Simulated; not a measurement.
# GaNHO+ (singlet): correlated methods under varied settings

What do other methods and options give for GaNHO+ (singlet) at this geometry, and how long do they take?

Program: an electronic-structure code, Gaussian basis. Level of theory: the settings change from run to run. These are calculated values, not measurements.

20 further runs of the same task are left out: 8 that didn't finish, 12 set aside as unsound or not needed.

### Step 1. The system

The geometry is a PBE0/def2-TZVP stationary point (not a proven minimum) of the parent state, kept for this charge and spin. No spin-orbit coupling is included. The filled d shell of Ga may be among the frozen orbitals whatever the setting's name suggests; the logs give the count.

4 atoms, charge 1, spin multiplicity 1.

Atoms are counted from 1 here; the program's logs count them from 0.

Bond lengths: N1–Ga2 1.824 Å, N1–H4 1.026 Å, Ga2–O3 1.646 Å. Angles: Ga2–N1–H4 110.7°, N1–Ga2–O3 174.4°.

Coordinates:

```xyz
4
charge 1, multiplicity 1
N     0.00000   -0.30520    1.20878
Ga   -0.00002   -0.14836   -0.60799
O     0.00001   -0.16651   -2.25364
H     0.00001    0.62008    1.65284
```

### Step 2. MP2 on RHF/cc-pVDZ

in.yaml reads:

```yaml
crystal:
  periodic: [false, false, false]
  atoms:
    - {symbol: N, position_ang: [0.000002, -0.305202, 1.208781]}
    - {symbol: Ga, position_ang: [-0.000020, -0.148364, -0.607989]}
    - {symbol: O, position_ang: [0.000006, -0.166513, -2.253636]}
    - {symbol: H, position_ang: [0.000012, 0.620079, 1.652845]}
basis:
  gaussian: {orbitals: cc-pVDZ}
total_charge: 1
magnetization: {spin_polarized: false}
correlation: {method: mp2, electrons: outside_noble_gas}
```

Command:

```bash
> dft run in.yaml --threads 1 --pin off --events-out ev --progress --plain --max-ram 2393MiB
```

Standard output:

```text
Functional definition: HF
  name "HF"
  cite "Fock, Z. Phys. 61, 126 (1930) doi:10.1007/BF01340294"
  parent pbe
  exchange = exact_x
  correlation = 0
634 factors; integrals over basis functions are off by at most 1.1e-3 eV
mean field evaluation 1: about -55839.2839 eV, gradient 7.6e1 eV
mean field evaluation 2: about -55839.3319 eV, gradient 7.6e1 eV
mean field evaluation 4: about -55851.5017 eV, gradient 2.1e1 eV
mean field evaluation 8: about -55853.0845 eV, gradient 8.3e-1 eV
mean field evaluation 16: about -55853.1073 eV, gradient 1.2e-3 eV
mean field evaluation 32: about -55843.7793 eV, gradient 1.5e1 eV
mean field evaluation 64: about -55853.0988 eV, gradient 7.9e-1 eV
mean field -55853.10733857 eV, -2052.5638360966 hartree, gradient 8.8e-6 eV, S^2 0.000000; 3 other end points of the search recorded, 0 dependent functions left out; unrestricted orbitals would lower it
mean field evaluation 96: about -55857.8439 eV, gradient 5.6e-4 eV
unrestricted determinant -55857.84386447 eV, -2052.7379002128 hartree, S^2 1.0351
16 core orbitals not correlated: weight in the atoms' cores, before any rotation towards them, 0.762 or more for the frozen orbitals, at most 0.164 for the correlated occupied ones
reference -55853.10733857 eV, -2052.5638360966 hartree; 7, 7 occupied and 37, 37 virtual orbitals, 634 factors
second order -11.62937253 eV of doubles, -0.00000000 eV of singles
Total energy: -55864.73671111 eV, -2052.9912076546 hartree
```

It took 6 s on 1 thread of Arm Neoverse N1, shared host.

### Step 3. CCSD on UHF/cc-pVDZ

Edit in.yaml of step 2 so:

```diff
@@ -10,3 +10,3 @@
 total_charge: 1
-magnetization: {spin_polarized: false}
-correlation: {method: mp2, electrons: outside_noble_gas}
+magnetization: {spin_polarized: true, initial_magnetization: 0}
+correlation: {method: ccsd, electrons: outside_noble_gas}
```

Launched as before.

Standard output:

```text
Functional definition: HF
  name "HF"
  cite "Fock, Z. Phys. 61, 126 (1930) doi:10.1007/BF01340294"
  parent pbe
  exchange = exact_x
  correlation = 0
634 factors; integrals over basis functions are off by at most 1.1e-3 eV
mean field evaluation 1: about -55839.2839 eV, gradient 5.4e1 eV
mean field evaluation 2: about -55839.3319 eV, gradient 5.4e1 eV
mean field evaluation 4: about -55851.5017 eV, gradient 1.5e1 eV
mean field evaluation 8: about -55853.0842 eV, gradient 5.9e-1 eV
mean field evaluation 16: about -55853.1073 eV, gradient 1.2e-4 eV
mean field evaluation 32: about -55857.8404 eV, gradient 1.5e-1 eV
mean field evaluation 64: about -55857.8375 eV, gradient 7.6e-2 eV
mean field evaluation 96: about -55857.8436 eV, gradient 7.6e-2 eV
mean field evaluation 128: about -55857.8408 eV, gradient 6.1e-2 eV
mean field evaluation 160: about -55853.1073 eV, gradient 7.8e-5 eV
mean field evaluation 192: about -55857.8437 eV, gradient 2.1e-1 eV
mean field evaluation 224: about -55857.8345 eV, gradient 5.9e-1 eV
mean field evaluation 256: about -55857.5280 eV, gradient 7.6e0 eV
mean field evaluation 288: about -55857.5271 eV, gradient 7.6e0 eV
mean field evaluation 320: about -55847.8133 eV, gradient 2.6e1 eV
mean field evaluation 352: about -55852.1693 eV, gradient 5.9e0 eV
mean field evaluation 384: about -55857.8409 eV, gradient 1.7e-2 eV
mean field evaluation 416: about -55851.2362 eV, gradient 1.5e1 eV
mean field evaluation 448: about -55852.9586 eV, gradient 1.3e0 eV
mean field evaluation 480: about -55856.5117 eV, gradient 6.1e-3 eV
mean field evaluation 512: about -55851.4140 eV, gradient 4.3e0 eV
mean field evaluation 544: about -55856.5705 eV, gradient 4.0e-2 eV
mean field evaluation 576: about -55856.5706 eV, gradient 4.6e-3 eV
mean field evaluation 608: about -55856.5110 eV, gradient 1.2e-1 eV
mean field evaluation 640: about -55857.8408 eV, gradient 7.0e-4 eV
mean field evaluation 672: about -55854.1070 eV, gradient 2.1e-3 eV
mean field evaluation 704: about -55849.2822 eV, gradient 4.5e0 eV
mean field evaluation 736: about -55850.7164 eV, gradient 1.5e0 eV
mean field evaluation 768: about -55849.1534 eV, gradient 2.8e1 eV
mean field evaluation 800: about -55857.8408 eV, gradient 2.8e-3 eV
mean field evaluation 832: about -55856.5704 eV, gradient 6.4e-2 eV
mean field evaluation 864: about -55852.9651 eV, gradient 9.4e-1 eV
mean field evaluation 896: about -55853.2041 eV, gradient 4.1e0 eV
mean field evaluation 928: about -55852.0037 eV, gradient 1.7e-1 eV
mean field evaluation 960: about -55852.2153 eV, gradient 5.2e0 eV
mean field evaluation 992: about -55851.3276 eV, gradient 9.8e-2 eV
mean field evaluation 1024: about -55850.6971 eV, gradient 2.3e1 eV
mean field evaluation 1056: about -55851.0958 eV, gradient 2.5e0 eV
mean field evaluation 1088: about -55854.3063 eV, gradient 6.9e0 eV
mean field evaluation 1120: about -55856.1376 eV, gradient 3.1e-1 eV
mean field evaluation 1152: about -55856.8379 eV, gradient 1.4e1 eV
mean field evaluation 1184: about -55851.6477 eV, gradient 1.8e1 eV
mean field evaluation 1216: about -55857.8409 eV, gradient 1.7e-1 eV
mean field evaluation 1248: about -55857.2459 eV, gradient 4.7e0 eV
mean field evaluation 1280: about -55856.5116 eV, gradient 3.5e-2 eV
mean field evaluation 1312: about -55854.8809 eV, gradient 7.2e0 eV
mean field evaluation 1344: about -55856.5706 eV, gradient 7.9e-3 eV
mean field evaluation 1376: about -55853.0562 eV, gradient 1.6e-2 eV
mean field evaluation 1408: about -55855.9347 eV, gradient 2.9e0 eV
mean field evaluation 1440: about -55852.0063 eV, gradient 4.2e-2 eV
mean field -55857.84388500 eV, -2052.7379009673 hartree, gradient 2.6e-6 eV, S^2 1.035117; 20 other end points of the search recorded, 0 dependent functions left out
determinant -55857.84388500 eV, -2052.7379009673 hartree, with singles and doubles -55867.16845558 eV, -2053.0805726157 hartree
determinant -55857.84083529 eV, -2052.7377888924 hartree, with singles and doubles -55867.16693705 eV, -2053.0805168109 hartree
determinant -55856.57059917 eV, -2052.6911085760 hartree, with singles and doubles -55865.97200976 eV, -2053.0366040428 hartree
determinant -55856.51169410 eV, -2052.6889438547 hartree, with singles and doubles -55865.85411975 eV, -2053.0322716648 hartree
determinant -55856.13295253 eV, -2052.6750253589 hartree, with singles and doubles -55865.60595612 eV, -2053.0231518195 hartree
determinant -55854.77953000 eV, -2052.6252879983 hartree, with singles and doubles -55864.21204000 eV, -2052.9719263469 hartree
determinant -55853.10733857 eV, -2052.5638360966 hartree, with singles and doubles -55865.19900739 eV, -2053.0081967298 hartree
determinant -55857.84388500 eV, -2052.7379009673 hartree, with singles and doubles -55867.17416967 eV, -2053.0807826047 hartree
determinant -55857.84083529 eV, -2052.7377888924 hartree, with singles and doubles -55867.17195157 eV, -2053.0807010909 hartree
16 core orbitals not correlated, not the lowest: weight in the atoms' cores, before any rotation towards them, 0.629 or more for the frozen orbitals, at most 0.352 for the correlated occupied ones
reference -55857.84388500 eV, -2052.7379009673 hartree; 7, 7 occupied and 37, 37 virtual orbitals, 634 factors
second order -8.53218009 eV of doubles, -0.00000000 eV of singles
cycle   1  -9.33028909 eV  change   -4.4e-6 eV  update   5.3e-6
Total energy: -55867.17417409 eV, -2053.0807827670 hartree
```

Run time: 60 s. Hardware: 1 thread of Arm Neoverse N1, shared host.

From the report: ⟨S²⟩ of the determinant 1.035 (pure singlet: 0.00); correlation -9.3303 eV; T1 0.023; largest double amplitude 0.05. The determinant is far from a pure spin state, so its energy mixes those of several spin states (harmless only where they are near-degenerate, as at dissociation).

### Step 4. HF/STO-3G

Edit in.yaml of step 3 so:

```diff
@@ -8,5 +8,7 @@
 basis:
-  gaussian: {orbitals: cc-pVDZ}
+  gaussian: {orbitals: STO-3G}
 total_charge: 1
-magnetization: {spin_polarized: true, initial_magnetization: 0}
-correlation: {method: ccsd, electrons: outside_noble_gas}
+magnetization: {spin_polarized: false}
+hamiltonian: {xc: hf}
+accuracy: high
+output: {forces: true, orbitals: {seedname: orbitals}}
```

The command is unchanged.

Standard output:

```text
Functional definition: HF
  name "HF"
  cite "Fock, Z. Phys. 61, 126 (1930) doi:10.1007/BF01340294"
  parent pbe
  exchange = exact_x
  correlation = 0
437 factors; integrals over basis functions are off by at most 7.9e-9 eV
mean field evaluation 1: about -55138.7491 eV, gradient 1.4e2 eV
mean field evaluation 2: about -55138.8199 eV, gradient 1.4e2 eV
mean field evaluation 4: about -55187.4327 eV, gradient 5.7e1 eV
mean field evaluation 8: about -55202.7911 eV, gradient 3.2e0 eV
mean field evaluation 16: about -55202.9638 eV, gradient 1.2e-4 eV
mean field evaluation 32: about -55196.1579 eV, gradient 3.4e1 eV
mean field evaluation 64: about -55185.4050 eV, gradient 6.3e1 eV
mean field evaluation 96: about -55168.3798 eV, gradient 5.9e1 eV
mean field evaluation 128: about -55153.8419 eV, gradient 2.1e1 eV
mean field evaluation 160: about -55201.0626 eV, gradient 8.5e-2 eV
mean field -55202.96381718 eV, -2028.6715023684 hartree, gradient 1.0e-8 eV, S^2 0.000000; 1 other end points of the search recorded, 0 dependent functions left out
the calculation of the forces begins
reference -55202.96381718 eV, -2028.6715023684 hartree; 23, 23 occupied and 6, 6 virtual orbitals, 437 factors
Total energy: -55202.96381718 eV, -2028.6715023684 hartree
Atom 0 at     0.000002    -0.305202     1.208781 Å, force    -0.000109    -1.233316    -5.551261 eV/Å
Atom 1 at    -0.000020    -0.148364    -0.607989 Å, force     0.000251    -0.921807    -4.128644 eV/Å
Atom 2 at     0.000006    -0.166513    -2.253636 Å, force    -0.000168     0.177629     8.099861 eV/Å
Atom 3 at     0.000012     0.620079     1.652845 Å, force     0.000027     1.977494     1.580044 eV/Å
Dipole moment:     0.000002     0.329287     0.799839 e Å
```

It took 1.2 s on 1 thread of Arm Neoverse N1, shared host.

### Step 5. MP2 on RHF/def2-mTZVP

Edit in.yaml of step 4 so:

```diff
@@ -8,7 +8,7 @@
 basis:
-  gaussian: {orbitals: STO-3G}
+  gaussian: {orbitals: def2-mTZVP}
 total_charge: 1
 magnetization: {spin_polarized: false}
-hamiltonian: {xc: hf}
-accuracy: high
-output: {forces: true, orbitals: {seedname: orbitals}}
+correlation: {method: mp2, electrons: outside_noble_gas}
+scf: {lower_state_search: full}
+output: {forces: true}
```

The command is unchanged.

Standard output:

```text
Functional definition: HF
  name "HF"
  cite "Fock, Z. Phys. 61, 126 (1930) doi:10.1007/BF01340294"
  parent pbe
  exchange = exact_x
  correlation = 0
729 factors; integrals over basis functions are off by at most 1.2e-3 eV
mean field evaluation 1: about -55841.0263 eV, gradient 8.2e1 eV
mean field evaluation 2: about -55841.0422 eV, gradient 8.2e1 eV
mean field evaluation 4: about -55853.0067 eV, gradient 2.5e1 eV
mean field evaluation 8: about -55855.0614 eV, gradient 1.4e0 eV
mean field evaluation 16: about -55855.0829 eV, gradient 1.3e-2 eV
mean field evaluation 32: about -55855.0685 eV, gradient 4.8e-1 eV
mean field evaluation 64: about -55855.0313 eV, gradient 2.2e0 eV
mean field -55855.08288053 eV, -2052.6364359245 hartree, gradient 2.1e-6 eV, S^2 0.000000; 3 other end points of the search recorded, 0 dependent functions left out; unrestricted orbitals would lower it
mean field evaluation 96: about -55859.8795 eV, gradient 5.1e-3 eV
unrestricted determinant -55859.87951245 eV, -2052.8127088965 hartree, S^2 1.0379
16 core orbitals not correlated: weight in the atoms' cores, before any rotation towards them, 0.688 or more for the frozen orbitals, at most 0.207 for the correlated occupied ones
reference -55855.08288053 eV, -2052.6364359245 hartree; 7, 7 occupied and 59, 59 virtual orbitals, 729 factors
second order -12.13519586 eV of doubles, -0.00000000 eV of singles
the calculation of the forces begins
Total energy: -55867.21807639 eV, -2053.0823961467 hartree
Atom 0 at     0.000002    -0.305202     1.208781 Å, force    -0.000165     0.924815    -8.053142 eV/Å
Atom 1 at    -0.000020    -0.148364    -0.607989 Å, force     0.000222    -0.655973    12.281644 eV/Å
Atom 2 at     0.000006    -0.166513    -2.253636 Å, force    -0.000036    -0.050368    -4.138679 eV/Å
Atom 3 at     0.000012     0.620079     1.652845 Å, force    -0.000020    -0.218474    -0.089822 eV/Å
Dipole moment:    -0.000018     0.435623    -1.114463 e Å
```

Wall time 12 s (1 thread of Arm Neoverse N1, shared host).

### Step 6. BCCD on UHF/cc-pVDZ

in.yaml reads:

```yaml
crystal:
  periodic: [false, false, false]
  atoms:
    - {symbol: N, position_ang: [0.000002, -0.305202, 1.208781]}
    - {symbol: Ga, position_ang: [-0.000020, -0.148364, -0.607989]}
    - {symbol: O, position_ang: [0.000006, -0.166513, -2.253636]}
    - {symbol: H, position_ang: [0.000012, 0.620079, 1.652845]}
basis:
  gaussian: {orbitals: cc-pVDZ}
total_charge: 1
magnetization: {spin_polarized: true, initial_magnetization: 0}
hamiltonian: {pseudopotentials: {relativity: scalar}}
correlation: {method: bccd, electrons: outside_noble_gas}
```

Launched as before.

Standard output:

```text
Functional definition: HF
  name "HF"
  cite "Fock, Z. Phys. 61, 126 (1930) doi:10.1007/BF01340294"
  parent pbe
  exchange = exact_x
  correlation = 0
632 factors; integrals over basis functions are off by at most 1.1e-3 eV
mean field evaluation 1: about -56250.5168 eV, gradient 5.4e1 eV
mean field evaluation 2: about -56250.5292 eV, gradient 5.4e1 eV
mean field evaluation 4: about -56262.7621 eV, gradient 1.5e1 eV
mean field evaluation 8: about -56264.3430 eV, gradient 4.8e-1 eV
mean field evaluation 16: about -56264.3476 eV, gradient 3.3e-2 eV
mean field evaluation 32: about -56264.6176 eV, gradient 1.7e0 eV
mean field evaluation 64: about -56269.0803 eV, gradient 2.4e-6 eV
mean field evaluation 96: about -56269.0791 eV, gradient 4.2e-2 eV
mean field evaluation 128: about -56269.0635 eV, gradient 2.1e0 eV
mean field evaluation 160: about -56269.0788 eV, gradient 8.0e-2 eV
mean field evaluation 192: about -56268.2386 eV, gradient 5.8e0 eV
mean field evaluation 224: about -56269.0768 eV, gradient 1.1e-1 eV
mean field evaluation 256: about -56269.0803 eV, gradient 7.8e-3 eV
mean field evaluation 288: about -56262.9533 eV, gradient 4.9e0 eV
mean field evaluation 320: about -56269.0800 eV, gradient 1.8e-2 eV
mean field evaluation 352: about -56263.3188 eV, gradient 6.2e0 eV
mean field evaluation 384: about -56267.7061 eV, gradient 9.3e-3 eV
mean field evaluation 416: about -56267.7620 eV, gradient 2.6e-1 eV
mean field evaluation 448: about -56267.7645 eV, gradient 1.2e-1 eV
mean field evaluation 480: about -56267.3119 eV, gradient 1.1e1 eV
mean field evaluation 512: about -56267.7061 eV, gradient 2.8e-3 eV
mean field evaluation 544: about -56265.3446 eV, gradient 1.1e-2 eV
mean field evaluation 576: about -56264.3276 eV, gradient 3.3e0 eV
mean field evaluation 608: about -56267.2803 eV, gradient 1.2e0 eV
mean field evaluation 640: about -56269.0771 eV, gradient 6.0e-4 eV
mean field evaluation 672: about -56267.7650 eV, gradient 1.9e-3 eV
mean field evaluation 704: about -56264.3065 eV, gradient 2.2e-2 eV
mean field evaluation 736: about -56263.8952 eV, gradient 2.4e-2 eV
mean field evaluation 768: about -56263.3745 eV, gradient 4.2e0 eV
mean field evaluation 800: about -56262.5809 eV, gradient 5.7e-1 eV
mean field evaluation 832: about -56261.9747 eV, gradient 8.0e0 eV
mean field evaluation 864: about -56264.0916 eV, gradient 3.1e0 eV
mean field evaluation 896: about -56261.9979 eV, gradient 3.1e0 eV
mean field evaluation 928: about -56260.6503 eV, gradient 6.5e0 eV
mean field evaluation 960: about -56263.2816 eV, gradient 4.1e-1 eV
mean field evaluation 992: about -56269.0766 eV, gradient 8.6e-2 eV
mean field evaluation 1024: about -56269.0771 eV, gradient 1.7e-3 eV
mean field evaluation 1056: about -56267.7647 eV, gradient 8.6e-2 eV
mean field evaluation 1088: about -56267.7033 eV, gradient 2.3e-1 eV
mean field evaluation 1120: about -56264.0187 eV, gradient 2.0e1 eV
mean field evaluation 1152: about -56267.7650 eV, gradient 2.3e-3 eV
mean field evaluation 1184: about -56264.3065 eV, gradient 2.1e-4 eV
mean field evaluation 1216: about -56267.0959 eV, gradient 3.0e0 eV
mean field evaluation 1248: about -56263.2813 eV, gradient 7.8e-3 eV
mean field evaluation 1280: about -56260.2806 eV, gradient 1.4e1 eV
mean field evaluation 1312: about -56269.0771 eV, gradient 9.1e-3 eV
mean field evaluation 1344: about -56269.0783 eV, gradient 1.6e-1 eV
mean field evaluation 1376: about -56268.9670 eV, gradient 1.5e0 eV
mean field evaluation 1408: about -56267.7650 eV, gradient 1.5e-3 eV
mean field evaluation 1440: about -56267.3413 eV, gradient 6.6e-1 eV
mean field evaluation 1472: about -56265.3445 eV, gradient 3.7e-2 eV
mean field evaluation 1504: about -56264.2456 eV, gradient 3.4e-2 eV
mean field evaluation 1536: about -56264.2658 eV, gradient 5.5e-3 eV
mean field evaluation 1568: about -56267.7650 eV, gradient 5.9e-4 eV
mean field -56269.08033556 eV, -2067.8505617792 hartree, gradient 2.4e-6 eV, S^2 1.038041; 20 other end points of the search recorded, 0 dependent functions left out
determinant -56269.08033556 eV, -2067.8505617792 hartree, with singles and doubles -56278.41504512 eV, -2068.1936060282 hartree
determinant -56269.07713259 eV, -2067.8504440722 hartree, with singles and doubles -56278.41350244 eV, -2068.1935493360 hartree
determinant -56267.76495182 eV, -2067.8022223183 hartree, with singles and doubles -56277.18172672 eV, -2068.1482824129 hartree
determinant -56267.70610548 eV, -2067.8000597554 hartree, with singles and doubles -56277.06285633 eV, -2068.1439140070 hartree
determinant -56267.31135598 eV, -2067.7855529789 hartree, with singles and doubles -56276.80710355 eV, -2068.1345152655 hartree
determinant -56265.91369318 eV, -2067.7341898181 hartree, with singles and doubles -56275.36577356 eV, -2068.0815473652 hartree
determinant -56264.34758411 eV, -2067.6766363714 hartree, with singles and doubles -56276.35975027 eV, -2068.1180753358 hartree
determinant -56269.08033556 eV, -2067.8505617792 hartree, with singles and doubles -56278.42090551 eV, -2068.1938213937 hartree
determinant -56269.07713259 eV, -2067.8504440722 hartree, with singles and doubles -56278.41868438 eV, -2068.1937397687 hartree
16 core orbitals not correlated, not the lowest: weight in the atoms' cores, before any rotation towards them, 0.650 or more for the frozen orbitals, at most 0.330 for the correlated occupied ones
reference -56269.08033556 eV, -2067.8505617792 hartree; 7, 7 occupied and 37, 37 virtual orbitals, 632 factors
second order -8.53626145 eV of doubles, -0.00000000 eV of singles
cycle   1  -9.30500876 eV  change    3.6e-2 eV  update   1.2e-2
cycle   2  -9.30858492 eV  change   -3.6e-3 eV  update   3.5e-3
cycle   3  -9.30872694 eV  change   -1.4e-4 eV  update   2.0e-3
cycle   4  -9.30739069 eV  change    1.3e-3 eV  update   1.1e-3
cycle   5  -9.30760448 eV  change   -2.1e-4 eV  update   6.3e-4
cycle   6  -9.30785979 eV  change   -2.6e-4 eV  update   2.9e-4
cycle   7  -9.30780499 eV  change    5.5e-5 eV  update   1.7e-4
cycle   8  -9.30779873 eV  change    6.3e-6 eV  update   1.1e-4
cycle   9  -9.30781689 eV  change   -1.8e-5 eV  update   8.8e-5
cycle  10  -9.30781115 eV  change    5.7e-6 eV  update   6.2e-5
cycle  11  -9.30783900 eV  change   -2.8e-5 eV  update   4.0e-5
cycle  12  -9.30783042 eV  change    8.6e-6 eV  update   2.6e-5
cycle  13  -9.30782609 eV  change    4.3e-6 eV  update   1.5e-5
Total energy: -56278.38816165 eV, -2068.1926180789 hartree
Relativity: scalar
```

It took 67 s on 1 thread of Arm Neoverse N1, shared host.

From the report: ⟨S²⟩ of the determinant 1.038 (pure singlet: 0.00); correlation -9.3078 eV; largest double amplitude 0.05. The determinant is far from a pure spin state, so its energy mixes those of several spin states (harmless only where they are near-degenerate, as at dissociation).

(Continued in part 2 of 2.)
